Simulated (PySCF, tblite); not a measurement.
# C7H7FO: infrared bands and NMR shifts

Wanted: the infrared bands and NMR shifts of C7H7FO (`COc1ccccc1F`), by calculation.

Programs: tblite 0.8.0 and PySCF 2.14.0, with density-fitted response routines of our own. Each step states its level of theory. These are calculated values for one molecule in the gas phase, unless marked as measured. Atoms are numbered from 0 throughout.

## 1. The molecule as given

16 atoms, charge 0, multiplicity 1; geometry from: GFN2-xTB.

Bonds of the start (Å): C0–O1 1.41, O1–C2 1.36, C2–C3 1.39, C3–C4 1.39, C4–C5 1.38, C5–C6 1.39, C6–C7 1.38, C7–F8 1.35, C7–C2 1.40, C0–H9 1.09, C0–H10 1.09, C0–H11 1.09, C3–H12 1.08, C4–H13 1.08, C5–H14 1.08, C6–H15 1.08.

## 2. Harmonic vibrations with GFN2-xTB

What the job is given:

```
{"job": {"kind": "ir", "xc": "GFN2-xTB", "basis": "xTB"}, "charge": 0, "multiplicity": 1}
C      2.694575     0.024974     0.029763
O      1.608305     0.858757     0.348690
C      0.350988     0.387297     0.155117
C      0.020885    -0.874698    -0.326083
C     -1.305561    -1.245101    -0.484737
C     -2.327923    -0.373076    -0.165381
C     -2.022402     0.889684     0.318645
C     -0.703007     1.254431     0.470125
F     -0.412454     2.486778     0.937838
H      3.585372     0.608026     0.256108
H      2.694441    -0.886284     0.636302
H      2.697237    -0.242854    -1.031756
H      0.797160    -1.578254    -0.580559
H     -1.532998    -2.229862    -0.864134
H     -3.357974    -0.667330    -0.290247
H     -2.794243     1.596456     0.578899
```

**Question.** This job is followed by: GIAO PBE0/pcSseg-1 NMR shielding, non-relativistic, gas phase. Predict these results of the whole session: strongest single infrared mode (GFN2-xTB); zero-point energy (GFN2-xTB); ¹³C shifts against TMS (PBE0/pcSseg-1); ¹H shifts against TMS (PBE0/pcSseg-1, means over atoms taken as alike); ¹⁷O shifts against H2O (PBE0/pcSseg-1); ¹⁹F shifts against CFCl3 (PBE0/pcSseg-1).

**Answer**, as computed:

```
                                                              quantity                                               value
                             strongest single infrared mode (GFN2-xTB)                               1278 cm⁻¹, 199 km/mol
                                          zero-point energy (GFN2-xTB)                                       75.8 kcal/mol
                                ¹³C shifts against TMS (PBE0/pcSseg-1)  162.6, 155.3, 128.8, 125.3, 122.7, 115.0, 55.6 ppm
¹H shifts against TMS (PBE0/pcSseg-1, means over atoms taken as alike)                    7.40, 7.29, 7.14, 6.86, 3.96 ppm
                                ¹⁷O shifts against H2O (PBE0/pcSseg-1)                                            90.0 ppm
                              ¹⁹F shifts against CFCl3 (PBE0/pcSseg-1)                                          -140.2 ppm
                              measured, and computed on the same scale                             F8 δ -136.1, -140.2 ppm
```

No mode is imaginary among the 42: a minimum at this level. The strongest single mode, at 1278 cm⁻¹, has its largest shares on C2, C3 and O1 (the list is cut at 3 atoms). GFN2-xTB is a fitted tight-binding method: band positions and strengths are rough. Its intensities can rank the bands wrongly. The one measured ¹⁹F shift is missed by -4.1 ppm (computed less measured, unscaled). Vibration, temperature and solvent are missing from the calculation, and it holds one conformer, so part of the miss against the measured shifts is not the functional's. NICS(1)zz of -27 ppm above the planar ring from C2 marks a diatropic (aromatic) ring current.

**Sources of the measured values.**

G. Saielli, R. Bini, A. Bagno, Computational 19F NMR. 2. Organic compounds, RSC Adv. 2014, ESI (exp. from Berger-Braun-Kalinowski 1994 and Everett 1995) reports: ¹⁹F shift of F8 against CFCl3 (phase not stated) -136.1 ppm.

One of the runs behind this, the PBE0/pcSseg-1 NMR shielding run (16 atoms in its input), took 29 s of wall time on one thread (processor not recorded).
